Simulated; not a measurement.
# CsPb2Br5: further runs on the relaxed cell, part 2 of 2

The task, for CsPb2Br5: repeat the electronic structure at other levels of theory.

DFT PBE, scalar-relativistic, plane waves, PAW. The steps go on from the part before. Steps at another level of theory say so in their titles or inputs.

### Step 3. Level of theory: PBE with spin-orbit coupling

input.yaml reads:

```yaml
crystal:
  lattice:
    - [-4.303750238, 4.303750238, 8.0343503141]
    - [4.303750238, -4.303750238, 8.0343503141]
    - [4.303750238, 4.303750238, -8.0343503141]
  atoms:
    - { symbol: Cs, position: [0.75, 0.75, 0.0] }
    - { symbol: Cs, position: [0.25, 0.25, 0.0] }
    - { symbol: Pb, position: [0.6694555016, 0.8305444984, 0.5] }
    - { symbol: Pb, position: [0.3305444984, 0.1694555016, 0.5] }
    - { symbol: Pb, position: [0.8305444984, 0.3305444984, 0.1610889968] }
    - { symbol: Pb, position: [0.1694555016, 0.6694555016, 0.8389110032] }
    - { symbol: Br, position: [0.5, 0.5, 0.0] }
    - { symbol: Br, position: [0.0, 0.0, 0.0] }
    - { symbol: Br, position: [0.7231377814, 0.5297986715, 0.5] }
    - { symbol: Br, position: [0.2768622186, 0.4702013285, 0.5] }
    - { symbol: Br, position: [0.0297986715, 0.2231377814, 0.5] }
    - { symbol: Br, position: [0.9702013285, 0.7768622186, 0.5] }
    - { symbol: Br, position: [0.5297986715, 0.0297986715, 0.8066608901] }
    - { symbol: Br, position: [0.4702013285, 0.9702013285, 0.1933391099] }
    - { symbol: Br, position: [0.2231377814, 0.7231377814, 0.1933391099] }
    - { symbol: Br, position: [0.7768622186, 0.2768622186, 0.8066608901] }
basis:
  ecutwfc: 420
kpoints:
  mp_grid: { grid: [4, 4, 4] }
  band_path:
    path:
      - [[0.0, 0.0, 0.0], [0.0, 0.0, 0.5], [0.25, 0.25, 0.25], [0.0, 0.5, 0.0], [0.0, 0.0, 0.0], [0.5, 0.5, -0.5], [0.32173525, 0.67826475, -0.32173525]]
      - [[-0.32173525, 0.32173525, 0.32173525], [0.0, 0.0, 0.0]]
      - [[0.0, 0.0, 0.5], [-0.14347049, 0.14347049, 0.5]]
      - [[0.5, 0.5, -0.14347049], [0.5, 0.5, -0.5]]
    npoints: 10
hamiltonian:
  xc: pbe
scf:
  occupations: { method: gaussian, width: 0.02 }
output:
  forces: true
  stress: true
  eigenvalues: true
  populations: true
  dos: { projected: true, de: 0.02 }
  bader: false
  write_density: true
  write_potential: true
  elf: true
  volumetric_format: npy
magnetization:
  noncollinear: true
  spin_orbit: true
```

Started as:

```sh
dft run input.yaml --threads 8 --pin off --max-ram 22528MiB --backend cpu --events-out ev --progress --plain --runs-dir out
```

Standard output:

```text
Warning: RAYON_NUM_THREADS=8 ignored (pool sized by the plan → 8); use --threads N
Engine: dft, x86_64-unknown-linux-gnu
Pseudopotentials: kind: paw_fr
Pseudopotential: Cs, paw_fr, valence charge 9, recommended cutoff 420 eV (normal), Cs.paw#standard-fr
Pseudopotential: Pb, paw_fr, valence charge 14, recommended cutoff 420 eV (normal), Pb.paw#standard-fr
Pseudopotential: Br, paw_fr, valence charge 7, recommended cutoff 420 eV (normal), Br.paw#standard-fr
Functional definition: PBE
  parameter kappa = 0.804
  parameter beta = 0.06672455060314922
  exchange = pbe_x(kappa = kappa, mu = beta*pi^2/3)
  correlation = pbe_c(beta = beta)
non-collinear run that drives no moment, with spin-orbit: no starting moment large enough to seed its density (crystal.atoms[].spin), no starting occupations that ask for one, no magnetisation constraint and no magnetic field, so the semilocal B_xc is pinned to zero
Crystal: 16 atoms, lattice volume = 595.257 Å³
Basis set: ecut = 420 eV, 11655 PW (Γ), exchange–correlation on 144×144×144 points (8 copies of the dense FFT grid, shifted against one another)
Bands: 176, of which v1, the nominal top of the filled ones, is band 144 counted from 1 (143 counted from 0)
Symmetry: 16 space group operations + 16 with time reversal
Magnetic group: BNS 140.542 (UNI 1202), of the structure as read, at distance tolerance 8.4e-5 Å
k-points: 13 of 64
Projection manifold: j_resolved (fully-relativistic pseudo-atomic orbitals)
Non-local potential: Cs, projectors of the file, l = 0: 3, l = 1: 4, l = 2: 4, l = 3: 4
Non-local potential: Pb, projectors of the file, l = 0: 2, l = 1: 4, l = 2: 4, l = 3: 4
Non-local potential: Br, projectors of the file, l = 0: 2, l = 1: 4, l = 2: 4
PAW form: soft (Blöchl's): semilocal exchange-correlation on the pseudo side does not see the compensation charge
PAW one-centre angular grid: Cs, 194 points (default); XC on 64 Gauss nodes
PAW one-centre angular grid: Pb, 590 points (default); XC on 96 Gauss nodes
PAW one-centre angular grid: Br, 110 points (default); XC on 64 Gauss nodes
Initial density: superposition of atomic densities (chi_scale 0.1, normalization cell, long waves kept (reshape's long-wave potential 0.06 eV rms))
Initial wavefunctions: pseudopotential atomic-orbital guess
Functional: x = pbe(κ = 0.804, μ = 0.2195149727645171), c = pbe(β = 0.06672455060314922)
SCF iter   1: F=—  HF=-86987.366384 eV  |F-HF|=—  |Δ(HF+E_count)|=         —  Δρ=1.91e-2  dr2=9.59e0  dr2_m=0.00e0 (ungated)  ethr=3.10e-3  |M|=0.00e0 ∫|m|=0.00e0 μB  |m|>n=0.0e0 m-floor=0.0e0 τ_xc=0.0e0  β_m=0.30  ⟨swp⟩=8.3  Hψ=5974  notcnv=0  defer=142
preconditioner: auto → Resta (q_TF=auto, 2.154 Å⁻¹)  ε∞=3.1  [insulator: Δε(μ)=2.928 eV  Ē_g=12.421 eV  σ=0.020 eV  W_gap=1.00  n_scr=104 (ndim 8)  ℏωp=18.0 eV  f_vac=0.045  D(μ)=0.00/eV (n_scr^D=0)  ε∞_Penn≈3.1]
spin=Noncollinear: Resta preconditioning applied to the charge; magnetization (m_x, m_y, m_z) channels mix plain (no charge-response kernel on spin).
SCF iter   2: F=—  HF=-86985.466057 eV  |F-HF|=—  |Δ(HF+E_count)|=    1.90e0  Δρ=1.35e-2  dr2=4.66e0  dr2_m=0.00e0 (ungated)  ethr=3.10e-3  |M|=0.00e0 ∫|m|=0.00e0 μB  |m|>n=0.0e0 m-floor=0.0e0 τ_xc=0.0e0  β_m=0.64  ⟨swp⟩=1.0  Hψ=1326  notcnv=0  defer=298
SCF iter   3: F=—  HF=-86983.682260 eV  |F-HF|=—  |Δ(HF+E_count)|=    1.78e0  Δρ=3.57e-3  dr2=1.56e-1  dr2_m=0.00e0 (ungated)  ethr=3.10e-3  |M|=0.00e0 ∫|m|=0.00e0 μB  |m|>n=0.0e0 m-floor=0.0e0 τ_xc=0.0e0  β_m=0.82  ⟨swp⟩=3.5  Hψ=2001  notcnv=0  defer=298
SCF iter   4: F=—  HF=-86983.646062 eV  |F-HF|=—  |Δ(HF+E_count)|=   3.62e-2  Δρ=1.21e-3  dr2=1.97e-2  dr2_m=0.00e0 (ungated)  ethr=1.08e-4  |M|=0.00e0 ∫|m|=0.00e0 μB  |m|>n=0.0e0 m-floor=0.0e0 τ_xc=0.0e0  β_m=0.84  ⟨swp⟩=2.3  Hψ=2311  notcnv=0  defer=332
SCF iter   5: F=—  HF=-86983.643639 eV  |F-HF|=—  |Δ(HF+E_count)|=   2.42e-3  Δρ=4.00e-4  dr2=2.43e-3  dr2_m=0.00e0 (ungated)  ethr=1.37e-5  |M|=0.00e0 ∫|m|=0.00e0 μB  |m|>n=0.0e0 m-floor=0.0e0 τ_xc=0.0e0  β_m=0.81  ⟨swp⟩=2.7  Hψ=1666  notcnv=0  defer=332
SCF iter   6: F=—  HF=-86983.643844 eV  |F-HF|=—  |Δ(HF+E_count)|=   2.05e-4  Δρ=1.06e-4  dr2=1.64e-4  dr2_m=0.00e0 (ungated)  ethr=1.68e-6  |M|=0.00e0 ∫|m|=0.00e0 μB  |m|>n=0.0e0 m-floor=0.0e0 τ_xc=0.0e0  β_m=0.91  ⟨swp⟩=2.0  Hψ=1914  notcnv=0  defer=332
SCF iter   7: F=—  HF=-86983.644021 eV  |F-HF|=—  |Δ(HF+E_count)|=   1.76e-4  Δρ=2.49e-5  dr2=7.97e-6  dr2_m=0.00e0 (ungated)  ethr=1.14e-7  |M|=0.00e0 ∫|m|=0.00e0 μB  |m|>n=0.0e0 m-floor=0.0e0 τ_xc=0.0e0  β_m=0.95  ⟨swp⟩=2.0  Hψ=1497  notcnv=0  defer=332
SCF iter   8: F=—  HF=-86983.644071 eV  |F-HF|=—  |Δ(HF+E_count)|=   5.04e-5  Δρ=8.62e-6  dr2=6.41e-7  dr2_m=0.00e0 (ungated)  ethr=5.54e-9  |M|=0.00e0 ∫|m|=0.00e0 μB  |m|>n=0.0e0 m-floor=0.0e0 τ_xc=0.0e0  β_m=0.95  ⟨swp⟩=2.0  Hψ=1926  notcnv=0  defer=332
SCF iter   9: F=-86983.644072 eV  HF=-86983.644072 eV  |F-HF|=3.21e-8  |Δ(HF+E_count)|=   8.05e-7  Δρ=1.81e-6  dr2=2.48e-8  dr2_m=0.00e0 (ungated)  ethr=6.94e-11  |M|=0.00e0 ∫|m|=0.00e0 μB  |m|>n=0.0e0 m-floor=0.0e0 τ_xc=0.0e0  ⟨swp⟩=22.7  Hψ=11833  notcnv=0
SCF 1 converged in 9 iterations: F = -86983.644072 eV  dr2 = 2.48e-8
NSCF: frozen V_eff on 94 k-points
SCF converged after 9 iterations
Magnetization: |M| = 0.0000 μB,  M = (+0.0000, +0.0000, +0.0000) μB
Absolute magnetization: 0.0000 μB (∫|m|)
  site 0: m = (+0.0000, +0.0000, +0.0000) μB, |m| = 0.0000 μB  (R = 1.59 Å)
  site 1: m = (+0.0000, +0.0000, +0.0000) μB, |m| = 0.0000 μB  (R = 1.59 Å)
  site 2: m = (+0.0000, +0.0000, +0.0000) μB, |m| = 0.0000 μB  (R = 1.21 Å)
  site 3: m = (+0.0000, +0.0000, +0.0000) μB, |m| = 0.0000 μB  (R = 1.21 Å)
  site 4: m = (+0.0000, +0.0000, +0.0000) μB, |m| = 0.0000 μB  (R = 1.21 Å)
  site 5: m = (+0.0000, +0.0000, +0.0000) μB, |m| = 0.0000 μB  (R = 1.21 Å)
  site 6: m = (+0.0000, +0.0000, +0.0000) μB, |m| = 0.0000 μB  (R = 1.32 Å)
  site 7: m = (+0.0000, +0.0000, +0.0000) μB, |m| = 0.0000 μB  (R = 1.32 Å)
  site 8: m = (+0.0000, +0.0000, +0.0000) μB, |m| = 0.0000 μB  (R = 1.21 Å)
  site 9: m = (+0.0000, +0.0000, +0.0000) μB, |m| = 0.0000 μB  (R = 1.21 Å)
  site 10: m = (+0.0000, +0.0000, +0.0000) μB, |m| = 0.0000 μB  (R = 1.21 Å)
  site 11: m = (+0.0000, +0.0000, +0.0000) μB, |m| = 0.0000 μB  (R = 1.21 Å)
  site 12: m = (+0.0000, +0.0000, +0.0000) μB, |m| = 0.0000 μB  (R = 1.21 Å)
  site 13: m = (+0.0000, +0.0000, +0.0000) μB, |m| = 0.0000 μB  (R = 1.21 Å)
  site 14: m = (+0.0000, +0.0000, +0.0000) μB, |m| = 0.0000 μB  (R = 1.21 Å)
  site 15: m = (+0.0000, +0.0000, +0.0000) μB, |m| = 0.0000 μB  (R = 1.21 Å)
Free energy (F): -86983.644072 eV
Harris-Foulkes:  -86983.644072 eV  (|F-HF|=3.21e-8)
Internal energy: -86983.644072 eV  (E = F + TS)
E sigma→0 (E₀):  -86983.644072 eV
Fermi energy:    4.144816 eV
--- Per-component energies (eV) ---
  E_band       = -748.415110
  E_kinetic    = 2761.368536
  E_local      = -9678.843489  (includes V_loc(G=0)·N_el)
  E_nonlocal   = 2164.908615
  E_hartree    = 3649.949029
  E_xc         = -3875.771037
  E_vxc        = -1816.502612  (∫ρ·V_xc dr)
  E_paw        = -74381.171258  (= ΣΔE_a)
  E_vpaw       = -1479.241297  (= ΣTr[D̂ρ^β])
  E_aug_tail   = 0.000190  (compensation charges beyond the density's cutoff)
  E_ewald      = -7624.084657
  E_smearing   = -0.000000  (= −TS)
  E_closure    = 0.000000  (closes the sum)
  Σ components = -86983.644072   (vs F -86983.644072, Δ=0.00e0)
--- Forces (eV/Å), atoms counted from 1 ---
  atom   1  Cs    -0.00000000     0.00000000     0.00000000
  atom   2  Cs     0.00000000    -0.00000000     0.00000000
  atom   3  Pb    -0.05736287     0.05736287    -0.00000000
  atom   4  Pb     0.05736287    -0.05736287     0.00000000
  atom   5  Pb    -0.05736287    -0.05736287     0.00000000
  atom   6  Pb     0.05736287     0.05736287     0.00000000
  atom   7  Br    -0.00000000     0.00000000     0.00000000
  atom   8  Br    -0.00000000    -0.00000000     0.00000000
  atom   9  Br     0.02650044    -0.02650044     0.00509623
  atom  10  Br    -0.02650044     0.02650044    -0.00509623
  atom  11  Br    -0.02650044     0.02650044     0.00509623
  atom  12  Br     0.02650044    -0.02650044    -0.00509623
  atom  13  Br     0.02650044     0.02650044     0.00509623
  atom  14  Br    -0.02650044    -0.02650044    -0.00509623
  atom  15  Br    -0.02650044    -0.02650044     0.00509623
  atom  16  Br     0.02650044     0.02650044    -0.00509623
  max |Σ_I F_I| component: 2.43e-17 eV/Å
--- Stress (GPa, compression-positive) ---
       -0.031335       0.000000       0.000000
        0.000000      -0.031335       0.000000
        0.000000       0.000000      -0.044398
  P = ⅓ Tr σ = -0.0357 GPa (-0.357 kbar)
--- Band table (eV; the first three rows and the last of 13) ---
  k-point 0: bands = ["-16.7564", "-16.7564", "-16.7543", "-16.7543", "-14.2071", "-14.2071", "-14.2033", "-14.2033", "-14.2025", "-14.2025", "-14.2022", "-14.2022", "-14.1842", "-14.1842", "-14.1823", "-14.1823", "-14.1803", "-14.1803", "-14.1775", "-14.1775", "-11.6924", "-11.6924", "-11.6799", "-11.6799", "-11.6598", "-11.6598", "-11.6493", "-11.6493", "-11.6457", "-11.6457", "-11.6384", "-11.6384", "-11.6281", "-11.6281", "-11.6275", "-11.6275", "-11.6110", "-11.6110", "-11.6088", "-11.6088", "-11.6080", "-11.6080", "-11.5887", "-11.5887", "-10.6432", "-10.6432", "-10.3328", "-10.3328", "-10.1531", "-10.1531", "-10.1193", "-10.1193", "-10.1038", "-10.1038", "-10.0874", "-10.0874", "-9.9833", "-9.9833", "-9.9346", "-9.9346", "-9.9269", "-9.9269", "-9.9172", "-9.9172", "-4.7389", "-4.7389", "-4.7335", "-4.7335", "-3.8909", "-3.8909", "-3.8465", "-3.8465", "-3.8326", "-3.8326", "-3.5213", "-3.5213", "-3.1429", "-3.1429", "-3.1319", "-3.1319", "-3.1258", "-3.1258", "-3.1146", "-3.1146", "0.0114", "0.0114", "0.0512", "0.0512", "0.4427", "0.4427", "0.4636", "0.4636", "0.7394", "0.7394", "0.8600", "0.8600", "1.0751", "1.0751", "1.1333", "1.1333", "1.2905", "1.2905", "1.4125", "1.4125", "1.6714", "1.6714", "1.7330", "1.7330", "1.7774", "1.7774", "1.8502", "1.8502", "1.8675", "1.8675", "1.9308", "1.9308", "1.9793", "1.9793", "2.0177", "2.0177", "2.0942", "2.0942", "2.1054", "2.1054", "2.1781", "2.1781", "2.2527", "2.2527", "2.3018", "2.3018", "2.3025", "2.3025", "2.4370", "2.4370", "2.4546", "2.4546", "2.4613", "2.4613", "2.5313", "2.5313", "2.6700", "2.6700", "2.6964", "2.6964", "5.4188", "5.4188", "5.6884", "5.6884", "5.9816", "5.9816", "6.9025", "6.9025", "6.9129", "6.9129", "6.9170", "6.9170", "7.4375", "7.4375", "7.5600", "7.5600", "7.5839", "7.5839", "8.3533", "8.3533", "8.4306", "8.4306", "8.6973", "8.6973", "8.7395", "8.7395", "9.2696", "9.2696", "9.5494", "9.5494", "9.9602", "9.9602"]
[... 3 lines left out ...]
--- Löwdin populations: 16 sites ---
  site symbol       q [e]
     0     Cs      8.2709
     1     Cs      8.2709
     2     Pb     13.4212
     3     Pb     13.4212
     4     Pb     13.4212
     5     Pb     13.4212
     6     Br      7.3010
     7     Br      7.3010
     8     Br      7.3480
     9     Br      7.3480
    10     Br      7.3480
    11     Br      7.3480
    12     Br      7.3480
    13     Br      7.3480
    14     Br      7.3480
    15     Br      7.3480
  spilling = 0.002692 (of n_electrons = 144.000000)
```

Run time: 7.7 min. Hardware: 8 threads of Intel Xeon Platinum 8259CL at 2.50GHz (Skylake/Cascade Lake), shared host; peak memory 16 GiB.

By site:

```csv
atom,Löwdin electrons
Cs1,8.27
Cs2,8.27
Pb3,13.42
Pb4,13.42
Pb5,13.42
Pb6,13.42
Br7,7.30
Br8,7.30
Br9,7.35
Br10,7.35
Br11,7.35
Br12,7.35
Br13,7.35
Br14,7.35
Br15,7.35
Br16,7.35
```

The Löwdin counts miss 0.39 of the 144 electrons, which the atomic orbitals do not span, so they are no charges.

bands.tsv at the labelled points (eV, zero at the valence-band top; the bands nearest the gap):

```
point  band 141  band 142  band 143  band 144  band 145  band 146  band 147  band 148
    Γ     -0.22     -0.22     -0.20     -0.20      2.53      2.53      2.80      2.80
    X     -0.23     -0.23     -0.18     -0.18      2.70      2.70      2.72      2.72
    P     -0.20     -0.20     -0.20     -0.20      2.71      2.71      2.71      2.71
    N     -0.03     -0.03     -0.03     -0.03      2.95      2.95      2.95      2.95
    Γ     -0.22     -0.22     -0.20     -0.20      2.53      2.53      2.80      2.80
    M     -0.18     -0.18     -0.13     -0.13      2.51      2.51      2.76      2.76
    S     -0.06     -0.06     -0.03     -0.03      2.86      2.86      2.95      2.95
   S0     -0.06     -0.06     -0.03     -0.03      2.86      2.86      2.95      2.95
    Γ     -0.22     -0.22     -0.20     -0.20      2.53      2.53      2.80      2.80
    X     -0.23     -0.23     -0.18     -0.18      2.70      2.70      2.72      2.72
    R     -0.19     -0.19     -0.06     -0.06      2.71      2.71      2.83      2.83
    G     -0.19     -0.19     -0.06     -0.06      2.71      2.71      2.83      2.83
    M     -0.18     -0.18     -0.13     -0.13      2.51      2.51      2.76      2.76
```

Highest filled and lowest empty level along the path:

```
distance (1/Å)  highest filled (eV)  lowest empty (eV)
          0.00                -0.20               2.53
          0.21                -0.12               2.68
          0.41                -0.09               2.71
          0.56                -0.18               2.70
          0.63                -0.19               2.71
          0.71                -0.20               2.71
          0.86                -0.09               2.77
          1.00                -0.03               2.91
          1.16                -0.03               2.90
          1.33                -0.18               2.68
          1.49                -0.20               2.53
          1.65                -0.17               2.52
          1.80                -0.14               2.51
          1.93                -0.13               2.53
          2.04                -0.09               2.68
          2.14                -0.03               2.86
          2.28                -0.01               2.93
          2.47                -0.19               2.67
          2.61                -0.18               2.70
          2.67                -0.14               2.71
          2.73                -0.09               2.71
          2.80                -0.04               2.71
          2.94                -0.05               2.65
          3.09                -0.13               2.52
```

Counts of states by energy window (eV from the valence-band top), total and by projection:

```
from  to  total  Cs 5p  Pb 6s  Pb 6p  Br 4p
  -7  -6  15.73   7.56   6.39   0.06   1.37
  -6  -5   0.27   0.27   0.00   0.00   0.00
  -5  -4   0.00   0.00   0.00   0.00   0.00
  -4  -3   0.00   0.00   0.00   0.00   0.00
  -3  -2  12.32   0.05   0.08   2.60   9.31
  -2  -1  16.68   0.08   0.27   1.63  14.34
  -1   0  30.95   0.08   0.89   0.48  29.15
   0   1   0.05   0.00   0.01   0.00   0.05
   1   2   0.00   0.00   0.00   0.00   0.00
   2   3   4.06   0.00   0.01   2.90   0.87
   3   4   3.94   0.00   0.01   2.60   1.02
   4   5  10.09   0.01   0.05   7.15   1.71
   5   6   5.91   0.00   0.01   4.06   1.03
```

The solved bands begin to run out at 6.8 eV, so nothing above is shown.

A further 68 or so states lie below the table's range.

Axes a, b and c in the maps are those of this run's conventional cell (a, b, c = 8.608, 8.608, 16.069 Å).

Density in a lattice plane of the grid's cell (edges 8.61 and 16.07 Å, at 0.153 of the third edge), which holds Pb and Br.

Ten even steps from ' ' (0.01 e/Å³) to '@' (8.99 e/Å³):
```
                ..      
          ..            
        ....            
                        
                        
                        
              ....      
              ..        
        ..              
      ::@@::            
        ..              
              ..        
              ....      
                        
                        
                        
        ....            
          ..            
                ..      
              ::@@::    
```
Columns run along the first of these edges and rows up along the second, over one cell in 12 and 20 even steps from the bottom left corner. Atoms in the plane (fractional): Pb at (0.33, 0.50), Pb at (0.67, 0.00), Br at (0.35, 0.12), Br at (0.35, 0.88), Br at (0.65, 0.38), Br at (0.65, 0.62).

ELF in the same plane.

Ten even steps from ' ' (0.00) to '@' (0.88):
```
--..  ==%%##..======....
    --@@::@@##  ....::  
    ==@@--@@%%    ..--..
==::  ##@@%%--        ..
%%**    ..      ..    **
==..        --%%@@##  ::
  ..--..    %%@@--@@==  
    ::....  ##@@::@@--  
--....======..##%%==  ..
**==..==  ==::      ..--
--....======..##%%==  ..
    ::....  ##@@::@@--  
  ..--..    %%@@--@@==  
==..        --%%@@##  ::
%%**    ..      ..    **
==::  ##@@%%--        ..
    ==@@--@@%%    ..--..
    --@@::@@##  ....::  
--..  ==%%##..======....
**--..      ::==  ==..==
```
Columns run along the first of these edges and rows up along the second, over one cell in 12 and 20 even steps from the bottom left corner. Atoms in the plane (fractional): Pb at (0.33, 0.50), Pb at (0.67, 0.00), Br at (0.35, 0.12), Br at (0.35, 0.88), Br at (0.65, 0.38), Br at (0.65, 0.62).

Both are smooth fields of the valence electrons: close to the nuclei they are not physical.

The highest ELF values outside the cores: 0.90 in the shell around Br, 0.8 Å from Br.

### Step 4. Comparison of the levels of theory

```csv
level,gap (eV),pressure (GPa),CPU time,against the first
PBE,3.07,0.0,6.7 min,× 1
r2SCAN,3.48,-0.8,12 min,× 1.8
PBE with spin-orbit coupling,2.51,0.0,59 min,× 8.8
```

All at the geometry relaxed with the first. The spin-orbit run may use another mesh or path, so its gap and time are not quite like for like.

### Step 5. Results

What follows sums up all 2 parts.

| quantity | value |
| --- | --- |
| gap (r2SCAN) | 3.48 eV, indirect on the path |
| gap (PBE with spin-orbit coupling) | 2.51 eV, indirect on the path |

In words: The gap runs from 2.51 eV with PBE with spin-orbit coupling to 3.48 eV with r2SCAN. Spin-orbit coupling moves it by -0.57 eV. At this fixed cell r2SCAN gives -0.8 GPa, so it would relax to a smaller volume. PBE with spin-orbit coupling cost 8.8 times the CPU time of PBE on a shared host. Only the runs so marked include spin-orbit coupling; the others lack it, which matters for elements this heavy.
